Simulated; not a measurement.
**SiAs (sextet): one geometry, many settings**

What do other methods and options give for SiAs (sextet) at this geometry, and how long do they take?

Method: the settings change from run to run; program: unnamed code, Gaussian basis.

19 further runs of the same task are left out: 6 that didn't finish, 13 set aside as unsound or not needed. Runs told in other sessions of the task aren't counted.

## 1. The geometry

The geometry is a PBE0/def2-TZVP stationary point (not a proven minimum) of the parent state, kept for this charge and spin. No spin-orbit coupling is included. The filled d shell of As may be among the frozen orbitals whatever the setting's name suggests.

2 atoms, charge 0, spin multiplicity 6.

Atoms are counted from 1 here; the program's logs count them from 0.

Bond lengths: Si1–As2 2.454 Å.

Geometry (Å):

| atom | x (Å) | y (Å) | z (Å) |
| --- | --- | --- | --- |
| Si1 | 0.00000 | 0.00000 | 0.00000 |
| As2 | 0.00000 | 0.00000 | 2.45360 |

## 2. CISDTQ/STO-3G

Contents of in.yaml:

```yaml
crystal:
  periodic: [false, false, false]
  atoms:
    - {symbol: Si, position_ang: [0.000000, 0.000000, 0.000000]}
    - {symbol: As, position_ang: [0.000000, 0.000000, 2.453600]}
basis:
  gaussian: {orbitals: STO-3G, point_charges: [{charge: 1.00, position_ang: [3.126, -0.319, 0.111]}]}
magnetization: {spin_polarized: false, initial_magnetization: 5}
correlation: {active_space: {ras: {orbitals: [2, 5, 1], electrons: 9, max_holes: 4, max_particles: 4}, fixed_orbitals: true}}
scf: {lower_state_search: light}
```

The run is started by

```console
dft run in.yaml --threads 1 --pin off --events-out ev --progress --plain --max-ram 2393MiB
```

What it wrote:

```text
Functional definition: HF
  name "HF"
  cite "Fock, Z. Phys. 61, 126 (1930) doi:10.1007/BF01340294"
  parent pbe
  exchange = exact_x
  correlation = 0
264 factors; integrals over basis functions are off by at most 9.4e-6 eV
mean field evaluation 1: about -67885.0854 eV, gradient 4.8e0 eV
mean field evaluation 2: about -67885.0966 eV, gradient 4.8e0 eV
mean field evaluation 4: about -67885.4259 eV, gradient 1.6e-1 eV
mean field evaluation 8: about -67885.4272 eV, gradient 7.6e-6 eV
mean field -67885.42715231 eV, -2494.7434334523 hartree, gradient 7.6e-6 eV, S^2 8.750000; 0 other end points of the search recorded, 0 dependent functions left out
reference -67885.42715231 eV, -2494.7434334523 hartree; 26, 21 occupied and 1, 6 virtual orbitals, 264 factors
state -67886.05421602 eV, -2494.7664776186 hartree
Total energy: -67886.05421602 eV, -2494.7664776186 hartree
```

Wall time 0.15 s (1 thread of Arm Neoverse V1, shared host).

From the report: 224 determinants.

## 3. HF (ROHF)/6-31G*

Contents of in.yaml:

```yaml
crystal:
  periodic: [false, false, false]
  atoms:
    - {symbol: Si, position_ang: [0.000000, 0.000000, 0.000000]}
    - {symbol: As, position_ang: [0.000000, 0.000000, 2.453600]}
basis:
  gaussian: {orbitals: "6-31G*"}
magnetization: {spin_polarized: false, initial_magnetization: 5}
hamiltonian: {xc: hf}
output: {forces: true, orbitals: {seedname: orbitals}}
```

Launched as before.

What it wrote:

```text
Functional definition: HF
  name "HF"
  cite "Fock, Z. Phys. 61, 126 (1930) doi:10.1007/BF01340294"
  parent pbe
  exchange = exact_x
  correlation = 0
496 factors; integrals over basis functions are off by at most 1.1e-3 eV
mean field evaluation 1: about -68645.9301 eV, gradient 7.6e0 eV
mean field evaluation 2: about -68645.9546 eV, gradient 7.6e0 eV
mean field evaluation 4: about -68646.7035 eV, gradient 1.3e0 eV
mean field evaluation 8: about -68646.7330 eV, gradient 2.3e-1 eV
mean field evaluation 16: about -68631.6879 eV, gradient 1.1e2 eV
mean field -68646.73990501 eV, -2522.7211610776 hartree, gradient 1.3e-5 eV, S^2 8.750000; 0 other end points of the search recorded, 0 dependent functions left out
the calculation of the forces begins
reference -68646.73990501 eV, -2522.7211610776 hartree; 26, 21 occupied and 28, 33 virtual orbitals, 496 factors
Total energy: -68646.73990501 eV, -2522.7211610776 hartree
Atom 0 at     0.000000     0.000000     0.000000 Å, force     0.000000    -0.000000    -1.067952 eV/Å
Atom 1 at     0.000000     0.000000     2.453600 Å, force    -0.000000     0.000000     1.067952 eV/Å
Dipole moment:    -0.000000    -0.000000     0.216555 e Å
```

It took 0.99 s on 1 thread of Arm Neoverse V1, shared host.

## 4. BCCD(T) on ROHF/cc-pVDZ

Contents of in.yaml:

```yaml
crystal:
  periodic: [false, false, false]
  atoms:
    - {symbol: Si, position_ang: [0.000000, 0.000000, 0.000000]}
    - {symbol: As, position_ang: [0.000000, 0.000000, 2.453600]}
basis:
  gaussian: {orbitals: cc-pVDZ}
magnetization: {spin_polarized: false, initial_magnetization: 5}
correlation: {method: bccd_t, electrons: outside_noble_gas, diis_vectors: 12}
accuracy: high
```

Same command.

What it wrote, shortened:

```text
Functional definition: HF
  name "HF"
  cite "Fock, Z. Phys. 61, 126 (1930) doi:10.1007/BF01340294"
  parent pbe
[...]
829 factors; integrals over basis functions are off by at most 4.5e-9 eV
[...]
mean field -68654.32041002 eV, -2522.9997394984 hartree, gradient 2.4e-8 eV, S^2 8.750000; 3 other end points of the search recorded, 0 dependent functions left out
[...]
determinant -68654.32041002 eV, -2522.9997394984 hartree, with singles and doubles -68658.25245665 eV, -2523.1442395468 hartree
determinant -68651.43402259 eV, -2522.8936667170 hartree, with singles and doubles -68655.46082028 eV, -2523.0416488026 hartree
19 core orbitals not correlated: weight in the atoms' cores, before any rotation towards them, 1.000 or more for the frozen orbitals, at most 0.000 for the correlated occupied ones
reference -68654.32041002 eV, -2522.9997394984 hartree; 7, 2 occupied and 19, 24 virtual orbitals, 829 factors
second order -3.09757877 eV of doubles, -0.07232546 eV of singles
cycle   1  -3.93709936 eV  change   -5.1e-3 eV  update   7.9e-3
[...]
cycle  19  -3.93452585 eV  change   1.6e-10 eV  update  6.2e-10
perturbative correction -0.10669525 eV, -0.0039209782 hartree
Total energy: -68658.36163113 eV, -2523.1482516349 hartree
```

Wall time 3.7 s (1 thread of Arm Neoverse V1, shared host).

From the report: correlation -4.0412 eV; largest double amplitude 0.09.

## 5. MRCISD+Q(7,7)/cc-pVDZ

Edit in.yaml of step 4 so:

```diff
@@ -8,3 +8,2 @@
 magnetization: {spin_polarized: false, initial_magnetization: 5}
-correlation: {method: bccd_t, electrons: outside_noble_gas, diis_vectors: 12}
-accuracy: high
+correlation: {method: fic_mrcisd_q, electrons: outside_noble_gas, active_space: {window: {electrons: 7, orbitals: 7}}}
```

The command is unchanged.

What it wrote, shortened:

```text
Functional definition: HF
  name "HF"
  cite "Fock, Z. Phys. 61, 126 (1930) doi:10.1007/BF01340294"
  parent pbe
[...]
514 factors; integrals over basis functions are off by at most 1.2e-3 eV
[...]
mean field -68654.32033026 eV, -2522.9997365674 hartree, gradient 3.5e-6 eV, S^2 8.750000; 2 other end points of the search recorded, 0 dependent functions left out
reference -68654.32033026 eV, -2522.9997365674 hartree; 26, 21 occupied and 19, 24 virtual orbitals, 514 factors
state -68654.75501248 eV, -2523.0157108443 hartree
contracted CI cycle   1: correlation 0.00000000 eV, 0.0000000000 hartree, residual 1.16e1 eV
contracted CI cycle   2: correlation -3.26010207 eV, -0.1198065414 hartree, residual 1.82e0 eV
contracted CI cycle   3: correlation -3.33786895 eV, -0.1226644212 hartree, residual 3.55e-1 eV
contracted CI cycle   4: correlation -3.34091759 eV, -0.1227764568 hartree, residual 8.11e-2 eV
contracted CI cycle   5: correlation -3.34107607 eV, -0.1227822809 hartree, residual 2.12e-2 eV
contracted CI cycle   6: correlation -3.34108815 eV, -0.1227827248 hartree, residual 6.73e-3 eV
contracted CI cycle   7: correlation -3.34108956 eV, -0.1227827767 hartree, residual 2.20e-3 eV
contracted CI cycle   8: correlation -3.34108970 eV, -0.1227827819 hartree, residual 6.77e-4 eV
state -68654.75501248 eV, -2523.0157108443 hartree; corrected -68658.39410696 eV, -2523.1494450997 hartree
Total energy: -68658.39410696 eV, -2523.1494450997 hartree
```

It took 2.5 s on 1 thread of Arm Neoverse V1, shared host.

From the report: 17 determinants; active occupations 1.96, 1.00, 1.00, 1.00, 1.00, 1.00, 0.04.

## 6. MP2 on UHF/cc-pVDZ

Contents of in.yaml:

```yaml
crystal:
  periodic: [false, false, false]
  atoms:
    - {symbol: Si, position_ang: [0.000000, 0.000000, 0.000000]}
    - {symbol: As, position_ang: [0.000000, 0.000000, 2.453600]}
basis:
  gaussian: {orbitals: cc-pVDZ}
magnetization: {spin_polarized: true, initial_magnetization: 5}
correlation: {method: mp2, electrons: valence}
```

The command is unchanged.

What it wrote:

```text
Functional definition: HF
  name "HF"
  cite "Fock, Z. Phys. 61, 126 (1930) doi:10.1007/BF01340294"
  parent pbe
  exchange = exact_x
  correlation = 0
514 factors; integrals over basis functions are off by at most 1.2e-3 eV
mean field evaluation 1: about -68653.8904 eV, gradient 5.8e0 eV
mean field evaluation 2: about -68653.8947 eV, gradient 5.8e0 eV
mean field evaluation 4: about -68654.3879 eV, gradient 1.1e0 eV
mean field evaluation 8: about -68654.4658 eV, gradient 9.5e-2 eV
mean field -68654.46657890 eV, -2523.0051111056 hartree, gradient 2.6e-6 eV, S^2 8.769458; 0 other end points of the search recorded, 0 dependent functions left out
14 core orbitals not correlated: weight in the atoms' cores, before any rotation towards them, 1.000 or more for the frozen orbitals, at most 0.000 for the correlated occupied ones
reference -68654.46657890 eV, -2523.0051111056 hartree; 12, 7 occupied and 19, 24 virtual orbitals, 514 factors
second order -3.42526639 eV of doubles, -0.00000000 eV of singles
Total energy: -68657.89184529 eV, -2523.1309873237 hartree
```

It took 0.78 s on 1 thread of Arm Neoverse V1, shared host.

From the report: ⟨S²⟩ of the determinant 8.769 (pure sextet: 8.75).

## 7. CASSCF(5,8)/cc-pVDZ

Contents of in.yaml:

```yaml
crystal:
  periodic: [false, false, false]
  atoms:
    - {symbol: Si, position_ang: [0.000000, 0.000000, 0.000000]}
    - {symbol: As, position_ang: [0.000000, 0.000000, 2.453600]}
basis:
  gaussian: {orbitals: cc-pVDZ}
magnetization: {spin_polarized: false, initial_magnetization: 5}
correlation: {active_space: {window: {electrons: 5, orbitals: 8}}}
```

Launched as before.

What it wrote:

```text
Functional definition: HF
  name "HF"
  cite "Fock, Z. Phys. 61, 126 (1930) doi:10.1007/BF01340294"
  parent pbe
  exchange = exact_x
  correlation = 0
514 factors; integrals over basis functions are off by at most 1.2e-3 eV
mean field evaluation 1: about -68653.6194 eV, gradient 7.5e0 eV
mean field evaluation 2: about -68653.6223 eV, gradient 7.5e0 eV
mean field evaluation 4: about -68654.2886 eV, gradient 8.1e-1 eV
mean field evaluation 8: about -68654.3203 eV, gradient 6.0e-2 eV
mean field evaluation 16: about -68654.3169 eV, gradient 2.2e-1 eV
mean field -68654.32033026 eV, -2522.9997365674 hartree, gradient 3.5e-6 eV, S^2 8.750000; 2 other end points of the search recorded, 0 dependent functions left out
reference -68654.32033026 eV, -2522.9997365674 hartree; 26, 21 occupied and 19, 24 virtual orbitals, 514 factors
state -68654.50133734 eV, -2523.0063884548 hartree
Total energy: -68654.50133734 eV, -2523.0063884548 hartree
```

Wall time 3.7 s (1 thread of Arm Neoverse V1, shared host).

From the report: 56 determinants; active occupations 1.00, 1.00, 1.00, 1.00, 0.99, 0.01, 0.00, 0.00.

## 8. NEVPT2(5,7)/def2-SVP

Contents of in.yaml:

```yaml
crystal:
  periodic: [false, false, false]
  atoms:
    - {symbol: Si, position_ang: [0.000000, 0.000000, 0.000000]}
    - {symbol: As, position_ang: [0.000000, 0.000000, 2.453600]}
basis:
  gaussian: {orbitals: def2-SVP, fitting: {mean_field: def2-universal-jkfit}}
magnetization: {spin_polarized: false, initial_magnetization: 5}
correlation: {method: sc_nevpt2, electrons: outside_noble_gas, active_space: {window: {electrons: 5, orbitals: 7}}}
accuracy: high
output: {forces: true}
```

The command is unchanged.

What it wrote, shortened:

```text
Functional definition: HF
  name "HF"
  cite "Fock, Z. Phys. 61, 126 (1930) doi:10.1007/BF01340294"
  parent pbe
[...]
394 factors; integrals over basis functions are off by at most 5.4e-3 eV
[...]
mean field -68644.93203790 eV, -2522.6547231867 hartree, gradient 1.8e-8 eV, S^2 8.750000; 0 other end points of the search recorded, 0 dependent functions left out
reference -68644.93203790 eV, -2522.6547231867 hartree; 26, 21 occupied and 24, 29 virtual orbitals, 394 factors
state -68645.01526005 eV, -2522.6577815445 hartree
state -68645.01526005 eV, -2522.6577815445 hartree; corrected -68648.08107958 eV, -2522.7704483339 hartree
[...]
Total energy: -68648.08107958 eV, -2522.7704483339 hartree
Atom 0 at     0.000000     0.000000     0.000000 Å, force    -0.000000     0.000000    -1.640296 eV/Å
Atom 1 at     0.000000     0.000000     2.453600 Å, force     0.000000    -0.000000     1.640296 eV/Å
Dipole moment:     0.000000     0.000000     0.363300 e Å
```

It took 4 s on 1 thread of Arm Neoverse V1, shared host.

From the report: 6 determinants; active occupations 1.00, 1.00, 1.00, 1.00, 1.00, 0.00, 0.00.

## 9. CASSCF(11,8)/STO-3G

Contents of in.yaml:

```yaml
crystal:
  periodic: [false, false, false]
  atoms:
    - {symbol: Si, position_ang: [0.000000, 0.000000, 0.000000]}
    - {symbol: As, position_ang: [0.000000, 0.000000, 2.453600]}
basis:
  gaussian: {orbitals: STO-3G}
magnetization: {spin_polarized: false, initial_magnetization: 5}
correlation: {active_space: {window: {electrons: 11, orbitals: 8}, states: [{multiplicity: 6, weights: [1, 1, 1, 0.5]}], root: 0}}
```

Launched as before.

What it wrote:

```text
Functional definition: HF
  name "HF"
  cite "Fock, Z. Phys. 61, 126 (1930) doi:10.1007/BF01340294"
  parent pbe
  exchange = exact_x
  correlation = 0
350 factors; integrals over basis functions are off by at most 3.9e-8 eV
mean field evaluation 1: about -67884.9038 eV, gradient 4.5e0 eV
mean field evaluation 2: about -67884.9158 eV, gradient 4.5e0 eV
mean field evaluation 4: about -67885.2204 eV, gradient 3.4e-1 eV
mean field evaluation 8: about -67885.2320 eV, gradient 9.7e-4 eV
mean field -67885.23204225 eV, -2494.7362632899 hartree, gradient 1.3e-6 eV, S^2 8.750000; 0 other end points of the search recorded, 0 dependent functions left out
reference -67885.23204225 eV, -2494.7362632899 hartree; 26, 21 occupied and 1, 6 virtual orbitals, 350 factors
state -67885.18418065 eV, -2494.7345044084 hartree
state -67880.41267523 eV, -2494.5591548185 hartree
state -67880.41247580 eV, -2494.5591474896 hartree
state -67880.00885978 eV, -2494.5443148743 hartree
Total energy: -67885.18418065 eV, -2494.7345044084 hartree
```

Run time: 1.5 s. Hardware: 1 thread of Arm Neoverse V1, shared host.

From the report: 56 determinants; active occupations (of the averaged states) 2.00, 1.99, 1.29, 1.28, 1.28, 1.14, 1.00, 1.00.

## 10. CASSCF(5,8)/cc-pVDZ

Contents of in.yaml:

```yaml
crystal:
  periodic: [false, false, false]
  atoms:
    - {symbol: Si, position_ang: [0.000000, 0.000000, 0.000000]}
    - {symbol: As, position_ang: [0.000000, 0.000000, 2.453600]}
basis:
  gaussian: {orbitals: cc-pVDZ}
magnetization: {spin_polarized: false, initial_magnetization: 5}
correlation: {active_space: {window: {electrons: 5, orbitals: 8}, states: [{multiplicity: 6, weights: [1, 1]}]}}
output: {forces: true}
```

Launched as before.

What it wrote, shortened:

```text
Functional definition: HF
  name "HF"
  cite "Fock, Z. Phys. 61, 126 (1930) doi:10.1007/BF01340294"
  parent pbe
[...]
850 factors; integrals over basis functions are off by at most 1.5e-7 eV
[...]
mean field -68654.32040985 eV, -2522.9997394924 hartree, gradient 5.1e-6 eV, S^2 8.750000; 2 other end points of the search recorded, 0 dependent functions left out
reference -68654.32040985 eV, -2522.9997394924 hartree; 26, 21 occupied and 19, 24 virtual orbitals, 850 factors
state -68654.33536284 eV, -2523.0002890046 hartree
state -68651.47971159 eV, -2522.8953457568 hartree
[...]
Total energy: -68652.90753722 eV, -2522.9478173807 hartree
Atom 0 at     0.000000     0.000000     0.000000 Å, force     0.000000     0.000000    -3.752115 eV/Å
Atom 1 at     0.000000     0.000000     2.453600 Å, force    -0.000000    -0.000000     3.752115 eV/Å
Dipole moment:    -0.000000    -0.000000     0.227020 e Å
```

It took 12 s on 1 thread of Arm Neoverse V1, shared host.

From the report: 56 determinants; active occupations (of the averaged states) 1.00, 1.00, 1.00, 1.00, 0.50, 0.50, 0.00, 0.00.

## 11. All runs side by side

Where basis and cores are those of an earlier UCCSDT(Q)/cc-pVDZ run (-68658.4068 eV), and the records show the same count of frozen orbitals and kind of state, the miss against it is given; a blank cell means that this couldn't be shown.

| level | correlated | functions | energy (eV) | from UCCSDT(Q) (meV) | time |
| --- | --- | --- | --- | --- | --- |
| CISDTQ/STO-3G (beside a point charge) | outside noble gas | 27 | -67886.0542 |  | 0.15 s |
| HF (ROHF)/6-31G* |  | 54 | -68646.7399 |  | 0.99 s |
| BCCD(T) on ROHF/cc-pVDZ | outside noble gas | 45 | -68658.3616 | 45.2 | 3.7 s |
| MRCISD+Q(7,7)/cc-pVDZ | outside noble gas | 45 | -68658.3941 | 12.7 | 2.5 s |
| MP2 on UHF/cc-pVDZ | valence | 45 | -68657.8918 |  | 0.78 s |
| CASSCF(5,8)/cc-pVDZ |  | 45 | -68654.5013 | 3905.5 | 3.7 s |
| NEVPT2(5,7)/def2-SVP | outside noble gas | 50 | -68648.0811 |  | 4 s |
| CASSCF(11,8)/STO-3G (lowest root of an average) |  | 27 | -67885.1842 |  | 1.5 s |
| CASSCF(5,8)/cc-pVDZ (mean of several states) |  | 45 | -68652.9075 |  | 12 s |

## 12. Results

```
quantity                                               value
    runs                                                   9
quickest       CISDTQ/STO-3G (beside a point charge), 0.15 s
 slowest  CASSCF(5,8)/cc-pVDZ (mean of several states), 12 s
```

What this shows: Total energies in different bases, with other cores or another treatment of relativity can't be set against each other. «valence» and «outside noble gas» are the program's key words; the logs give how many orbitals each freezes, and for Ga to Kr the 3d shell needn't follow the word's plain sense. CASSCF(5,8)/cc-pVDZ (mean of several states) took 80 times as long as CISDTQ/STO-3G (beside a point charge); the jobs differ in more than the method. Among the correlated runs with a miss given, it spans +13 to +45 meV. Hartree-Fock, CASSCF and CASCI lack dynamic correlation by design.
